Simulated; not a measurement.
# C₂H₉NSi + HF: a complex and its separated parts

Aim: how far the complex at one end of a reaction step lies below its separated, relaxed parts, level by level.

Method: PBE0-D4/def2-TZVP structures, single points in def2-TZVPP, no counterpoise correction; program: unnamed code, Gaussian basis.

Levels: SPW92, PBE-D4, BLYP-D4, r2SCAN-D4, B97M-V, PBE0-D4, B3LYP-D4, r2SCAN0-D4, BHLYP-D4, CAM-B3LYP-D4, wB97X-V, wB97M-V, B2PLYP, PBE-QIDH, RPA on PBE, Hartree-Fock, MP2, CCSD, CCSD(T).

Correlated methods freeze the cores. B3LYP uses VWN-RPA correlation. B2PLYP carries no dispersion term here.

94 further runs of the same task are left out: 94 set aside as unsound or not needed.

## (1) Where the work starts

The complex: 15 atoms, charge 0, spin multiplicity 1.

Atoms are counted from 1 here; the program's logs count them from 0.

Bond lengths: Si1–N2 1.753 Å, Si1–H5 1.492 Å, Si1–H6 1.482 Å, Si1–H7 1.482 Å, N2–C3 1.458 Å, N2–C4 1.458 Å, C3–H10 1.092 Å, C3–H11 1.098 Å, C3–H12 1.094 Å, C4–H13 1.098 Å, C4–H14 1.092 Å, C4–H15 1.094 Å, H8–F9 0.964 Å. Angles: N2–Si1–H5 111.7°, N2–Si1–H6 107.4°, N2–Si1–H7 107.4°, H5–Si1–H6 109.2°, H5–Si1–H7 109.2°, H6–Si1–H7 111.8°, Si1–N2–C3 116.0°, Si1–N2–C4 116.0°, C3–N2–C4 112.0°, N2–C3–H10 110.1°, N2–C3–H11 112.2°, N2–C3–H12 109.7°, H10–C3–H11 108.6°, H10–C3–H12 107.8°, H11–C3–H12 108.2°, N2–C4–H13 112.2°, N2–C4–H14 110.1°, N2–C4–H15 109.7° and more.

Geometry (Å):

```mol
C2H10FNSi
  3D, bonds by distance, orders not assigned

 15 13  0  0  0  0  0  0  0  0999 V2000
   -0.6561    1.5133   -0.3298 Si  0  0
    0.0499   -0.0442    0.0552 N   0  0
   -0.8879   -1.0923    0.4415 C   0  0
    1.0626   -0.5333   -0.8735 C   0  0
   -1.4779    1.4555   -1.5734 H   0  0
   -1.5210    1.9017    0.8089 H   0  0
    0.4590    2.4692   -0.5260 H   0  0
    0.9101    0.1889    1.4302 H   0  0
    1.4371    0.2455    2.2359 F   0  0
   -1.6119   -0.7020    1.1590 H   0  0
   -1.4332   -1.5004   -0.4198 H   0  0
   -0.3470   -1.9116    0.9236 H   0  0
    0.6235   -0.9109   -1.8064 H   0  0
    1.7649    0.2659   -1.1176 H   0  0
    1.6282   -1.3455   -0.4081 H   0  0
  1  2  8  0
  1  5  8  0
  1  6  8  0
  1  7  8  0
  2  3  8  0
  2  4  8  0
  3 10  8  0
  3 11  8  0
  3 12  8  0
  4 13  8  0
  4 14  8  0
  4 15  8  0
  8  9  8  0
M  END
```

Its parts: C₂H₉NSi holds atoms 1, 2, 3, 4, 5, 6, 7, 10, 11, 12, 13, 14, 15; HF holds atoms 8, 9. Each part counts its atoms afresh in its own runs.

## (2) Relaxing C₂H₉NSi alone

Input file relax-a/in.yaml:

```yaml
crystal:
  periodic: [false, false, false]
  atoms:
    - {symbol: Si, position_ang: [-0.656074, 1.513332, -0.329772]}
    - {symbol: N, position_ang: [0.049864, -0.044168, 0.055165]}
    - {symbol: C, position_ang: [-0.887858, -1.092318, 0.441517]}
    - {symbol: C, position_ang: [1.062606, -0.533267, -0.873461]}
    - {symbol: H, position_ang: [-1.477929, 1.455498, -1.573383]}
    - {symbol: H, position_ang: [-1.521004, 1.901722, 0.808917]}
    - {symbol: H, position_ang: [0.458973, 2.469231, -0.525966]}
    - {symbol: H, position_ang: [-1.611930, -0.702015, 1.158994]}
    - {symbol: H, position_ang: [-1.433221, -1.500444, -0.419784]}
    - {symbol: H, position_ang: [-0.347041, -1.911620, 0.923643]}
    - {symbol: H, position_ang: [0.623529, -0.910923, -1.806421]}
    - {symbol: H, position_ang: [1.764877, 0.265858, -1.117598]}
    - {symbol: H, position_ang: [1.628222, -1.345465, -0.408060]}
basis:
  gaussian: {orbitals: def2-TZVP}
hamiltonian: {xc: pbe0, dispersion: d4}
relax: {f_tol: 0.005, max_steps: 200}
```

Launch:

```
> dft run in.yaml --threads 8 --pin off --events-out ev --progress --plain --max-ram 19148MiB
```

Output (excerpt; [...] marks lines left out):

```text
Functional definition: PBE0
  name "PBE0"
  cite "Adamo & Barone, J. Chem. Phys. 110, 6158 (1999) doi:10.1063/1.478522"
  cite "Perdew, Burke & Ernzerhof, Phys. Rev. Lett. 77, 3865 (1996) doi:10.1103/PhysRevLett.77.3865"
  parent pbe
[...]
1179 factors; their error is unknown
[...]
mean field -11582.19389875 eV, -425.6377750862 hartree, gradient 9.9e-6 eV, S^2 0.000000; 0 other end points of the search recorded, 0 dependent functions left out
[...]
reference -11582.19393335 eV, -425.6377763575 hartree; 21, 21 occupied and 163, 163 virtual orbitals, 1179 factors
[...]
Atom 5 at    -1.470515     1.872705     0.871377 Å, force     0.000736     0.000209    -0.000945 eV/Å
Atom 6 at     0.509382     2.440192    -0.463444 Å, force    -0.001129    -0.000325     0.000312 eV/Å
Atom 7 at    -1.681508    -0.691642     1.047648 Å, force     0.000808     0.000093    -0.000484 eV/Å
Atom 8 at    -1.385237    -1.704705    -0.376902 Å, force    -0.000165    -0.000251     0.000458 eV/Å
Atom 9 at    -0.310284    -1.806696     1.028054 Å, force     0.000346    -0.000300    -0.000232 eV/Å
Atom 10 at     0.722886    -1.100466    -1.798172 Å, force     0.000545    -0.000048    -0.000020 eV/Å
Atom 11 at     1.684280     0.273075    -1.221524 Å, force    -0.000703    -0.000339     0.000535 eV/Å
Atom 12 at     1.669619    -1.239208    -0.306772 Å, force    -0.000196    -0.000455     0.000133 eV/Å
Dipole moment:     0.047736    -0.206679    -0.017062 e Å
```

Wall time 13 s (8 threads of AMD EPYC 7B13, shared host).

Relaxation path: (the energy doesn't fall at every step)

```
step  energy from step 1 (eV)  largest force component (eV/Å)
   1                   0.0000                          0.7194
   2                  -0.0192                          0.3599
   3                  -0.0355                          0.2176
   4                  -0.0231                          0.8408
   5                  -0.0431                          0.0332
   6                  -0.0460                          0.0488
   7                  -0.0465                          0.0363
   8                  -0.0465                          0.0208
   9                  -0.0466                          0.0018
```

Close pairs (by a distance rule), those that changed most:

```
  bond  before (Å)  after (Å)  change (Å)
Si1–N2       1.753      1.717      -0.035
 N2–C4       1.458      1.442      -0.016
 N2–C3       1.458      1.442      -0.016
Si1–H5       1.492      1.497      +0.005
Si1–H6       1.482      1.487      +0.005
Si1–H7       1.482      1.487      +0.005
C3–H10       1.094      1.097      +0.004
C4–H13       1.094      1.097      +0.004
```

## (3) Relaxing HF alone

Input file relax-b/in.yaml:

```yaml
crystal:
  periodic: [false, false, false]
  atoms:
    - {symbol: H, position_ang: [0.910112, 0.188877, 1.430210]}
    - {symbol: F, position_ang: [1.437070, 0.245501, 2.235900]}
basis:
  gaussian: {orbitals: def2-TZVP}
hamiltonian: {xc: pbe0, dispersion: d4}
relax: {f_tol: 0.005, max_steps: 200}
```

Launch:

```
> dft run in.yaml --threads 8 --pin off --events-out ev --progress --plain --max-ram 19148MiB
```

Output (excerpt; [...] marks lines left out):

```text
[... 5 set-up lines as earlier in the session ...]
[...]
200 factors; their error is unknown
[...]
mean field -2731.74799687 eV, -100.3898872397 hartree, gradient 7.4e-6 eV, S^2 0.000000; 0 other end points of the search recorded, 0 dependent functions left out
[...]
reference -2731.80170840 eV, -100.3918611022 hartree; 5, 5 occupied and 32, 32 virtual orbitals, 200 factors
Total energy: -2731.80322170 eV, -100.3919167147 hartree
Atom 0 at     0.922222     0.190178     1.448726 Å, force     0.000038     0.000004     0.000058 eV/Å
Atom 1 at     1.424960     0.244200     2.217384 Å, force    -0.000038    -0.000004    -0.000058 eV/Å
Dipole moment:    -0.219019    -0.023535    -0.334869 e Å
```

Run time: 0.55 s. Hardware: 8 threads of AMD EPYC 7B13, shared host.

The steps of the relaxation:

```
step  energy from step 1 (eV)  largest force component (eV/Å)
   1                   0.0000                          1.9195
   2                  -0.0506                          0.4970
   3                  -0.0536                          0.0631
   4                  -0.0537                          0.0246
   5                  -0.0537                          0.0001
```

The bond:

```
 bond  before (Å)  after (Å)  change (Å)
H1–F2       0.964      0.920      -0.044
```

## (4) SPW92/def2-TZVPP

Input file parta/in.yaml:

```yaml
crystal:
  periodic: [false, false, false]
  atoms:
    - {symbol: Si, position_ang: [-0.656017, 1.527502, -0.323664]}
    - {symbol: N, position_ang: [-0.055627, -0.067493, -0.111222]}
    - {symbol: C, position_ang: [-0.898283, -1.113408, 0.413670]}
    - {symbol: C, position_ang: [1.049181, -0.555217, -0.899286]}
    - {symbol: H, position_ang: [-1.524863, 1.730781, -1.525972]}
    - {symbol: H, position_ang: [-1.470515, 1.872705, 0.871377]}
    - {symbol: H, position_ang: [0.509382, 2.440192, -0.463444]}
    - {symbol: H, position_ang: [-1.681508, -0.691642, 1.047648]}
    - {symbol: H, position_ang: [-1.385237, -1.704705, -0.376902]}
    - {symbol: H, position_ang: [-0.310284, -1.806696, 1.028054]}
    - {symbol: H, position_ang: [0.722886, -1.100466, -1.798172]}
    - {symbol: H, position_ang: [1.684280, 0.273075, -1.221524]}
    - {symbol: H, position_ang: [1.669619, -1.239208, -0.306772]}
basis:
  gaussian: {orbitals: def2-TZVPP}
hamiltonian: {xc: lda}
```

Input file partb/in.yaml:

```yaml
crystal:
  periodic: [false, false, false]
  atoms:
    - {symbol: H, position_ang: [0.922222, 0.190178, 1.448726]}
    - {symbol: F, position_ang: [1.424960, 0.244200, 2.217384]}
basis:
  gaussian: {orbitals: def2-TZVPP}
hamiltonian: {xc: lda}
```

One command serves all of them, each in its own folder.

Launch:

```
> dft run in.yaml --threads 8 --pin off --events-out ev --progress --plain --max-ram 19148MiB
```

Output in parta (excerpt; [...] marks lines left out):

```text
Functional definition: SPW92
  name "SPW92"
  cite "Dirac, Proc. Camb. Phil. Soc. 26, 376 (1930) doi:10.1017/S0305004100016108"
  cite "Slater, Phys. Rev. 81, 385 (1951) doi:10.1103/PhysRev.81.385"
  cite "Perdew & Wang, Phys. Rev. B 45, 13244 (1992) doi:10.1103/PhysRevB.45.13244"
[...]
1334 factors; their error is unknown
[...]
mean field -11524.78538074 eV, -423.5280509622 hartree, gradient 1.7e-5 eV, S^2 0.000000; 0 other end points of the search recorded, 0 dependent functions left out
reference -11524.78542569 eV, -423.5280526139 hartree; 21, 21 occupied and 240, 240 virtual orbitals, 1334 factors
Total energy: -11524.78542569 eV, -423.5280526139 hartree
```

Output in partb (excerpt; [...] marks lines left out):

```text
[... 5 set-up lines as earlier in the session ...]
[...]
215 factors; their error is unknown
[...]
mean field -2716.76651767 eV, -99.8393280340 hartree, gradient 3.5e-5 eV, S^2 0.000000; 0 other end points of the search recorded, 0 dependent functions left out
reference -2716.76652876 eV, -99.8393284413 hartree; 5, 5 occupied and 40, 40 virtual orbitals, 215 factors
Total energy: -2716.76652876 eV, -99.8393284413 hartree
```

Wall times: 0.8 s (parta), 0.1 s (partb) on 8 threads of AMD EPYC 7B13, shared host.

## (5) PBE-D4/def2-TZVPP

The same edit goes into each in.yaml of step 4 (parta, partb):

```diff
-hamiltonian: {xc: lda}
+hamiltonian: {xc: pbe, dispersion: d4}
```

One command serves all of them, each in its own folder.

Launch:

```
> dft run in.yaml --threads 8 --pin off --events-out ev --progress --plain --max-ram 19148MiB
```

Output in parta (excerpt; [...] marks lines left out):

```text
Functional definition: PBE
  name "PBE"
[... 2 set-up lines as earlier in the session ...]
[...]
1334 factors; their error is unknown
[...]
mean field -11580.87016546 eV, -425.5891287850 hartree, gradient 2.6e-5 eV, S^2 0.000000; 0 other end points of the search recorded, 0 dependent functions left out
reference -11580.87021338 eV, -425.5891305460 hartree; 21, 21 occupied and 240, 240 virtual orbitals, 1334 factors
Total energy: -11581.12031903 eV, -425.5983217592 hartree
```

Output in partb (excerpt; [...] marks lines left out):

```text
[... 4 set-up lines as earlier in the session ...]
[...]
215 factors; their error is unknown
[...]
mean field -2731.84359235 eV, -100.3934003088 hartree, gradient 4.8e-5 eV, S^2 0.000000; 0 other end points of the search recorded, 0 dependent functions left out
reference -2731.84360446 eV, -100.3934007538 hartree; 5, 5 occupied and 40, 40 virtual orbitals, 215 factors
Total energy: -2731.84549835 eV, -100.3934703529 hartree
```

Times: 1.1 s (parta), 0.15 s (partb) on 8 threads of AMD EPYC 7B13, shared host.

## (6) BLYP-D4/def2-TZVPP

The same edit goes into each in.yaml of step 5 (parta, partb):

```diff
-hamiltonian: {xc: pbe, dispersion: d4}
+hamiltonian: {xc: {name: BLYP}, dispersion: d4}
```

The same command starts each run, in its folder.

Launch:

```
> dft run in.yaml --threads 8 --pin off --events-out ev --progress --plain --max-ram 19148MiB
```

parta printed (excerpt; [...] marks lines left out):

```text
Functional definition: BLYP
  name "BLYP"
  cite "Becke, Phys. Rev. A 38, 3098 (1988) doi:10.1103/PhysRevA.38.3098"
  cite "Lee, Yang & Parr, Phys. Rev. B 37, 785 (1988) doi:10.1103/PhysRevB.37.785"
[...]
1334 factors; their error is unknown
[...]
mean field -11588.04040905 eV, -425.8526303766 hartree, gradient 2.1e-5 eV, S^2 0.000000; 0 other end points of the search recorded, 0 dependent functions left out
reference -11588.04081619 eV, -425.8526453388 hartree; 21, 21 occupied and 240, 240 virtual orbitals, 1334 factors
Total energy: -11588.59770531 eV, -425.8731106365 hartree
```

partb printed (excerpt; [...] marks lines left out):

```text
[... 4 set-up lines as earlier in the session ...]
[...]
215 factors; their error is unknown
[...]
mean field -2734.23794132 eV, -100.4813910106 hartree, gradient 3.9e-5 eV, S^2 0.000000; 0 other end points of the search recorded, 0 dependent functions left out
reference -2734.23806493 eV, -100.4813955530 hartree; 5, 5 occupied and 40, 40 virtual orbitals, 215 factors
Total energy: -2734.24264693 eV, -100.4815639385 hartree
```

Times: 1.1 s (parta), 0.15 s (partb) on 8 threads of AMD EPYC 7B13, shared host.

## (7) r2SCAN-D4/def2-TZVPP

The same edit goes into each in.yaml of step 6 (parta, partb):

```diff
-hamiltonian: {xc: {name: BLYP}, dispersion: d4}
+hamiltonian: {xc: r2scan, dispersion: d4}
```

One command serves all of them, each in its own folder.

Launch:

```
> dft run in.yaml --threads 8 --pin off --events-out ev --progress --plain --max-ram 19148MiB
```

Output in parta (excerpt; [...] marks lines left out):

```text
Functional definition: r2SCAN
  name "r2SCAN"
  cite "Furness, Kaplan, Ning, Perdew & Sun, J. Phys. Chem. Lett. 11, 8208 (2020) doi:10.1021/acs.jpclett.0c02405"
  cite "Furness, Kaplan, Ning, Perdew & Sun, J. Phys. Chem. Lett. 11, 9248 (2020) doi:10.1021/acs.jpclett.0c03077"
  parent r2scan
[...]
1334 factors; their error is unknown
[...]
mean field -11587.14077145 eV, -425.8195693048 hartree, gradient 5.3e-5 eV, S^2 0.000000; 0 other end points of the search recorded, 0 dependent functions left out
reference -11587.14078548 eV, -425.8195698202 hartree; 21, 21 occupied and 240, 240 virtual orbitals, 1334 factors
Total energy: -11587.20384677 eV, -425.8218872799 hartree
```

Log of partb (excerpt; [...] marks lines left out):

```text
[... 5 set-up lines as earlier in the session ...]
[...]
215 factors; their error is unknown
[...]
mean field -2733.29261891 eV, -100.4466510528 hartree, gradient 6.5e-6 eV, S^2 0.000000; 0 other end points of the search recorded, 0 dependent functions left out
reference -2733.29262209 eV, -100.4466511697 hartree; 5, 5 occupied and 40, 40 virtual orbitals, 215 factors
Total energy: -2733.29307963 eV, -100.4466679838 hartree
```

Wall times: 1.7 s (parta), 0.25 s (partb) on 8 threads of AMD EPYC 7B13, shared host.

## (8) B97M-V/def2-TZVPP

Each input of step 7 (parta, partb) changes in the same lines:

```diff
-hamiltonian: {xc: r2scan, dispersion: d4}
+hamiltonian: {xc: {name: B97M-V}}
```

The same command starts each run, in its folder.

Launch:

```
> dft run in.yaml --threads 8 --pin off --events-out ev --progress --plain --max-ram 19148MiB
```

Log of parta (excerpt; [...] marks lines left out):

```text
Functional definition: B97M-V
  name "B97M-V"
  cite "Mardirossian & Head-Gordon, J. Chem. Phys. 142, 074111 (2015) doi:10.1063/1.4907719"
  cite "Becke, J. Chem. Phys. 107, 8554 (1997) doi:10.1063/1.475007"
  cite "Vydrov & Van Voorhis, J. Chem. Phys. 133, 244103 (2010) doi:10.1063/1.3521275"
  # Of w^i u^j: cxij and so on, Table III.
[...]
  gx(w, u) = cx00 + cx01*u + cx02*u^2 + (cx10 + cx11*u)*w
[...]
  gos(w, u) = cos00 + cos01*u + cos03*u^3 + cos10*w + cos32*w^3*u^2
[...]
      + integral(e_c_pw_mod_opposite_spin*gos(b97_w_opposite, b97_u_opposite)) + vv10(b, c)
1334 factors; their error is unknown
[...]
mean field -11587.96637368 eV, -425.8499096271 hartree, gradient 5.5e-5 eV, S^2 0.000000; 0 other end points of the search recorded, 0 dependent functions left out
reference -11587.96644166 eV, -425.8499121251 hartree; 21, 21 occupied and 240, 240 virtual orbitals, 1334 factors
Total energy: -11587.96644166 eV, -425.8499121251 hartree
```

Output in partb (excerpt; [...] marks lines left out):

```text
[... 5 set-up lines as earlier in the session ...]
  # Of w^i u^j: cxij and so on, Table III.
[...]
  gx(w, u) = cx00 + cx01*u + cx02*u^2 + (cx10 + cx11*u)*w
[...]
  gos(w, u) = cos00 + cos01*u + cos03*u^3 + cos10*w + cos32*w^3*u^2
[...]
      + integral(e_c_pw_mod_opposite_spin*gos(b97_w_opposite, b97_u_opposite)) + vv10(b, c)
215 factors; their error is unknown
[...]
mean field -2733.38837276 eV, -100.4501699416 hartree, gradient 2.3e-5 eV, S^2 0.000000; 0 other end points of the search recorded, 0 dependent functions left out
reference -2733.38839047 eV, -100.4501705926 hartree; 5, 5 occupied and 40, 40 virtual orbitals, 215 factors
Total energy: -2733.38839047 eV, -100.4501705926 hartree
```

Times: 3.4 s (parta), 0.2 s (partb) on 8 threads of AMD EPYC 7B13, shared host.

(Continued in part 2 of 3.)
